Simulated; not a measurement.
# C2H9GaO: single points with varied inputs, part 2 of 2

Gaussian basis; the settings change from run to run. The steps go on from the part before.

## Step 7: wPBEh/6-31G*

Options: multiplicity 3, coordinates scaled by 1.05, high accuracy.

File in.yaml:

```yaml
crystal:
  periodic: [false, false, false]
  atoms:
    - {symbol: C, position_ang: [-1.240959, 1.442429, -0.778510]}
    - {symbol: Ga, position_ang: [-0.512588, -0.396864, -0.151702]}
    - {symbol: C, position_ang: [1.377258, -1.029567, -0.772020]}
    - {symbol: O, position_ang: [0.158941, 0.145631, 2.029725]}
    - {symbol: H, position_ang: [-1.681435, 1.356235, -1.836025]}
    - {symbol: H, position_ang: [-2.074703, 1.823550, -0.089529]}
    - {symbol: H, position_ang: [-0.409792, 2.232393, -0.813588]}
    - {symbol: H, position_ang: [-1.586761, -1.555828, 0.391785]}
    - {symbol: H, position_ang: [1.333754, -1.381924, -1.864623]}
    - {symbol: H, position_ang: [1.773352, -1.912963, -0.154532]}
    - {symbol: H, position_ang: [2.146378, -0.177180, -0.729672]}
    - {symbol: H, position_ang: [-0.384260, -0.440206, 2.648990]}
    - {symbol: H, position_ang: [1.122237, -0.142350, 2.135137]}
basis:
  gaussian: {orbitals: "6-31G*"}
magnetization: {spin_polarized: true, initial_magnetization: 2}
hamiltonian: {xc: {name: wPBEh}}
accuracy: high
output: {forces: true}
```

Started as:

```
> dft run in.yaml --threads 4 --pin off --events-out ev --progress --plain --max-ram 10444MiB
```

What it wrote (excerpt; [...] marks lines left out):

```text
Functional definition: wPBEh
  name "wPBEh"
  cite "Heyd, Scuseria & Ernzerhof, J. Chem. Phys. 118, 8207 (2003) doi:10.1063/1.1564060"
  cite "Krukau, Vydrov, Izmaylov & Scuseria, J. Chem. Phys. 125, 224106 (2006) doi:10.1063/1.2404663"
  cite "Heyd & Scuseria, J. Chem. Phys. 120, 7274 (2004) doi:10.1063/1.1668634"
  cite "Ernzerhof & Perdew, J. Chem. Phys. 109, 3313 (1998) doi:10.1063/1.476928"
  cite "Perdew, Burke & Ernzerhof, Phys. Rev. Lett. 77, 3865 (1996) doi:10.1103/PhysRevLett.77.3865"
  parent pbe
[...]
2231 factors; integrals over basis functions are off by at most 4.5e-9 eV
120 factors; integrals over basis functions are off by at most 2.1e-9 eV
[...]
mean field -56620.77228977 eV, -2080.7750027113 hartree, gradient 2.3e-8 eV, S^2 2.012674; 7 other end points of the search recorded, 0 dependent functions left out
[...]
Atom 3 at     0.158941     0.145631     2.029725 Å, force     0.470392    -0.483041     0.472987 eV/Å
Atom 4 at    -1.681435     1.356235    -1.836025 Å, force     0.821092    -0.375327     1.578653 eV/Å
Atom 5 at    -2.074703     1.823550    -0.089529 Å, force     1.263425    -1.150056    -0.420578 eV/Å
Atom 6 at    -0.409792     2.232393    -0.813588 Å, force    -0.847340    -1.379793     0.233322 eV/Å
Atom 7 at    -1.586761    -1.555828     0.391785 Å, force     0.502976     0.976019    -0.281314 eV/Å
Atom 8 at     1.333754    -1.381924    -1.864623 Å, force    -0.310523     0.636220     1.568517 eV/Å
Atom 9 at     1.773352    -1.912963    -0.154532 Å, force    -1.127983     1.296458    -0.368313 eV/Å
Atom 10 at     2.146378    -0.177180    -0.729672 Å, force    -1.165228    -1.108394     0.055890 eV/Å
Atom 11 at    -0.384260    -0.440206     2.648990 Å, force     0.563356     0.408182    -0.652116 eV/Å
Atom 12 at     1.122237    -0.142350     2.135137 Å, force    -0.974739     0.207803     0.064452 eV/Å
Dipole moment:     0.420015     0.321430     0.030572 e Å
```

It took 7 s on 4 threads of AMD EPYC 9R45, shared host; peak memory 0.71 GiB.

Largest force 3.800 eV/Å, dipole 2.54 D, ⟨S²⟩ 2.013.

## Step 8: r2SCANh/aug-pcseg-2

Options: multiplicity 3, a point charge of 2.00 e beside it, D3(BJ) with three-body dispersion.

File in.yaml:

```yaml
crystal:
  periodic: [false, false, false]
  atoms:
    - {symbol: C, position_ang: [-1.181866, 1.373741, -0.741438]}
    - {symbol: Ga, position_ang: [-0.488179, -0.377966, -0.144478]}
    - {symbol: C, position_ang: [1.311674, -0.980540, -0.735257]}
    - {symbol: O, position_ang: [0.151373, 0.138696, 1.933072]}
    - {symbol: H, position_ang: [-1.601367, 1.291652, -1.748595]}
    - {symbol: H, position_ang: [-1.975908, 1.736714, -0.085265]}
    - {symbol: H, position_ang: [-0.390278, 2.126089, -0.774846]}
    - {symbol: H, position_ang: [-1.511201, -1.481741, 0.373129]}
    - {symbol: H, position_ang: [1.270242, -1.316118, -1.775832]}
    - {symbol: H, position_ang: [1.688907, -1.821869, -0.147174]}
    - {symbol: H, position_ang: [2.044169, -0.168743, -0.694926]}
    - {symbol: H, position_ang: [-0.365962, -0.419244, 2.522847]}
    - {symbol: H, position_ang: [1.068797, -0.135572, 2.033463]}
basis:
  gaussian: {orbitals: aug-pcseg-2, point_charges: [{charge: 2.00, position_ang: [6.775, -0.240, -0.930]}]}
magnetization: {spin_polarized: true, initial_magnetization: 2}
hamiltonian: {xc: {name: r2SCANh}, dispersion: d3bjatm}
```

Launched as before.

What it wrote (excerpt; [...] marks lines left out):

```text
Functional definition: r2SCANh
  name "r2SCANh"
  cite "Bursch, Neugebauer, Ehlert & Grimme, J. Chem. Phys. 156, 134105 (2022) doi:10.1063/5.0086040"
  cite "Furness, Kaplan, Ning, Perdew & Sun, J. Phys. Chem. Lett. 11, 8208 (2020) doi:10.1021/acs.jpclett.0c02405"
  cite "Furness, Kaplan, Ning, Perdew & Sun, J. Phys. Chem. Lett. 11, 9248 (2020) doi:10.1021/acs.jpclett.0c03077"
  parent r2scan
[...]
1607 factors; their error is unknown
[...]
a density is far from that of the atoms, so the factors are made again for it
2644 factors; integrals over basis functions are off by at most 8.6e-4 eV
mean field -56646.36711953 eV, -2081.7155953559 hartree, gradient 1.4e-5 eV, S^2 2.009043; 0 other end points of the search recorded, 0 dependent functions left out
reference -56646.36722371 eV, -2081.7155991844 hartree; 31, 29 occupied and 373, 375 virtual orbitals, 2644 factors
Total energy: -56646.43343872 eV, -2081.7180325413 hartree
```

Wall time 39 s (4 threads of AMD EPYC 9R45, shared host); peak memory 3.2 GiB.

⟨S²⟩ 2.009.

## Step 9: wPBEh/def2-mTZVP

Set apart from the defaults: atoms shaken by 0.08 Å, density fitting with def2-universal-jkfit, high accuracy.

File in.yaml:

```yaml
crystal:
  periodic: [false, false, false]
  atoms:
    - {symbol: C, position_ang: [-1.064510, 1.560849, -0.647486]}
    - {symbol: Ga, position_ang: [-0.466929, -0.451975, -0.180324]}
    - {symbol: C, position_ang: [1.187237, -1.057591, -0.743603]}
    - {symbol: O, position_ang: [0.191031, 0.181132, 1.932839]}
    - {symbol: H, position_ang: [-1.534451, 1.295394, -1.778278]}
    - {symbol: H, position_ang: [-1.882908, 1.800643, -0.023400]}
    - {symbol: H, position_ang: [-0.364070, 2.059062, -0.799453]}
    - {symbol: H, position_ang: [-1.525558, -1.557339, 0.555878]}
    - {symbol: H, position_ang: [1.332696, -1.323601, -1.813985]}
    - {symbol: H, position_ang: [1.739699, -1.760514, -0.138348]}
    - {symbol: H, position_ang: [2.175949, -0.155660, -0.517479]}
    - {symbol: H, position_ang: [-0.364433, -0.467669, 2.515402]}
    - {symbol: H, position_ang: [1.062143, -0.148226, 2.083516]}
basis:
  gaussian: {orbitals: def2-mTZVP, fitting: {mean_field: def2-universal-jkfit}}
hamiltonian: {xc: {name: wPBEh}}
accuracy: high
output: {forces: true}
```

Same command.

What it wrote (excerpt; [...] marks lines left out):

```text
Functional definition: wPBEh
  name "wPBEh"
  cite "Heyd, Scuseria & Ernzerhof, J. Chem. Phys. 118, 8207 (2003) doi:10.1063/1.1564060"
  cite "Krukau, Vydrov, Izmaylov & Scuseria, J. Chem. Phys. 125, 224106 (2006) doi:10.1063/1.2404663"
  cite "Heyd & Scuseria, J. Chem. Phys. 120, 7274 (2004) doi:10.1063/1.1668634"
  cite "Ernzerhof & Perdew, J. Chem. Phys. 109, 3313 (1998) doi:10.1063/1.476928"
  cite "Perdew, Burke & Ernzerhof, Phys. Rev. Lett. 77, 3865 (1996) doi:10.1103/PhysRevLett.77.3865"
  parent pbe
[...]
655 factors; integrals over basis functions are off by at most 8.8e-1 eV
655 factors; integrals over basis functions are off by at most 5.8e-10 eV
[...]
mean field -56632.73217994 eV, -2081.2145205681 hartree, gradient 2.8e-8 eV, S^2 0.000000; 0 other end points of the search recorded, 0 dependent functions left out
[...]
Atom 3 at     0.191031     0.181132     1.932839 Å, force    -2.546337    -1.715467     1.556091 eV/Å
Atom 4 at    -1.534451     1.295394    -1.778278 Å, force     0.926424     0.978160     2.782419 eV/Å
Atom 5 at    -1.882908     1.800643    -0.023400 Å, force    -0.485253     0.849197     0.599209 eV/Å
Atom 6 at    -0.364070     2.059062    -0.799453 Å, force    11.136818     8.566348    -1.813520 eV/Å
Atom 7 at    -1.525558    -1.557339     0.555878 Å, force     0.525218     0.729924    -0.633245 eV/Å
Atom 8 at     1.332696    -1.323601    -1.813985 Å, force    -0.090362     0.138298     0.681942 eV/Å
Atom 9 at     1.739699    -1.760514    -0.138348 Å, force    -0.524831    -1.165824     0.116247 eV/Å
Atom 10 at     2.175949    -0.155660    -0.517479 Å, force    -3.177763    -1.849622    -1.077596 eV/Å
Atom 11 at    -0.364433    -0.467669     2.515402 Å, force     1.204578     1.837954    -1.579681 eV/Å
Atom 12 at     1.062143    -0.148226     2.083516 Å, force     1.408438    -0.244385     0.066592 eV/Å
Dipole moment:     0.374931    -0.235752     0.492441 e Å
```

It took 1.2 s on 4 threads of AMD EPYC 9R45, shared host; peak memory 0.38 GiB.

Largest force 16.763 eV/Å, dipole 3.18 D.

## Step 10: BLYP/6-31G*

This run has D3(BJ) with three-body dispersion.

File in.yaml:

```yaml
crystal:
  periodic: [false, false, false]
  atoms:
    - {symbol: C, position_ang: [-1.181866, 1.373741, -0.741438]}
    - {symbol: Ga, position_ang: [-0.488179, -0.377966, -0.144478]}
    - {symbol: C, position_ang: [1.311674, -0.980540, -0.735257]}
    - {symbol: O, position_ang: [0.151373, 0.138696, 1.933072]}
    - {symbol: H, position_ang: [-1.601367, 1.291652, -1.748595]}
    - {symbol: H, position_ang: [-1.975908, 1.736714, -0.085265]}
    - {symbol: H, position_ang: [-0.390278, 2.126089, -0.774846]}
    - {symbol: H, position_ang: [-1.511201, -1.481741, 0.373129]}
    - {symbol: H, position_ang: [1.270242, -1.316118, -1.775832]}
    - {symbol: H, position_ang: [1.688907, -1.821869, -0.147174]}
    - {symbol: H, position_ang: [2.044169, -0.168743, -0.694926]}
    - {symbol: H, position_ang: [-0.365962, -0.419244, 2.522847]}
    - {symbol: H, position_ang: [1.068797, -0.135572, 2.033463]}
basis:
  gaussian: {orbitals: "6-31G*"}
hamiltonian: {xc: {name: BLYP}, dispersion: d3bjatm}
```

Same command.

What it wrote:

```text
Functional definition: BLYP
  name "BLYP"
  cite "Becke, Phys. Rev. A 38, 3098 (1988) doi:10.1103/PhysRevA.38.3098"
  cite "Lee, Yang & Parr, Phys. Rev. B 37, 785 (1988) doi:10.1103/PhysRevB.37.785"
  parameter beta = 0.0042
  parameter a = 0.04918
  parameter b = 0.132
  parameter c = 0.2533
  parameter d = 0.349
  exchange = b88_x(beta = beta)
  correlation = lyp_c(a = a, b = b, c = c, d = d)
1273 factors; their error is unknown
mean field evaluation 1: about -56619.8004 eV, gradient 9.5e1 eV
mean field evaluation 2: about -56586.7161 eV, gradient 1.5e2 eV
mean field evaluation 4: about -56637.8132 eV, gradient 1.0e1 eV
mean field evaluation 8: about -56638.0432 eV, gradient 1.9e-1 eV
mean field evaluation 16: about -56637.9960 eV, gradient 2.0e-4 eV
mean field -56637.99596038 eV, -2081.4079609313 hartree, gradient 4.1e-5 eV, S^2 0.000000; 0 other end points of the search recorded, 0 dependent functions left out
reference -56637.99633758 eV, -2081.4079747933 hartree; 30, 30 occupied and 68, 68 virtual orbitals, 1273 factors
Total energy: -56638.45454264 eV, -2081.4248135186 hartree
```

It took 0.35 s on 4 threads of AMD EPYC 9R45, shared host.

## Step 11: All runs side by side

| level | charge | multiplicity | geometry | functions | energy (eV) | time |
| --- | --- | --- | --- | --- | --- | --- |
| LC-wPBE/6-31G* | 0 | 1 | relaxed | 98 | -56629.477 | 0.5 s |
| rPW86-PBE/aug-cc-pVDZ | 0 | 1 | relaxed | 186 | -56670.495 | 17 s |
| PBE-QIDH/ANO-RCC-VTZP | 0 | 1 | relaxed | 259 | -57148.201 | 13 s |
| B97/6-31G | 0 | 1 | relaxed | 74 | -56631.972 | 6 s |
| PBE0/cc-pVTZ-DK | 0 | 1 | relaxed | 259 | -57156.166 | 2.1 s |
| wPBEh/6-31G* | 0 | 3 | scaled | 98 | -56620.772 | 7 s |
| r2SCANh/aug-pcseg-2 | 0 | 3 | relaxed, point charge | 404 | -56646.433 | 39 s |
| wPBEh/def2-mTZVP | 0 | 1 | shaken | 125 | -56632.732 | 1.2 s |
| BLYP/6-31G* | 0 | 1 | relaxed | 98 | -56638.455 | 0.35 s |

## Step 12: Outcome

What follows sums up all 2 parts.

```
                                         quantity                      value
                                             runs                          9
                                         quickest        BLYP/6-31G*, 0.35 s
                                          slowest  r2SCANh/aug-pcseg-2, 39 s
spread of total energies, same state and geometry                   526.7 eV
                  dipole, same state and geometry             3.11 to 3.21 D
```

**Reading.** Run time spans a factor of 111, from BLYP/6-31G* to r2SCANh/aug-pcseg-2. The jobs differ in tasks and options as well as level. The totals spread over 527 eV; they can't be compared across methods or bases. Some of these runs are scalar-relativistic and others not, which shifts the totals of all-electron atoms past neon by several eV an atom and more; core potentials, where a basis has them, take the core out of the total altogether. At the PBE0-D4/def2-TZVP geometry and in the same state, the sound runs without point charges leave forces up to 0.75 eV/Å (rPW86-PBE/aug-cc-pVDZ), against 16.8 eV/Å where the atoms were moved. At that geometry and state the dipole changes by 3 % between the lowest and highest value.
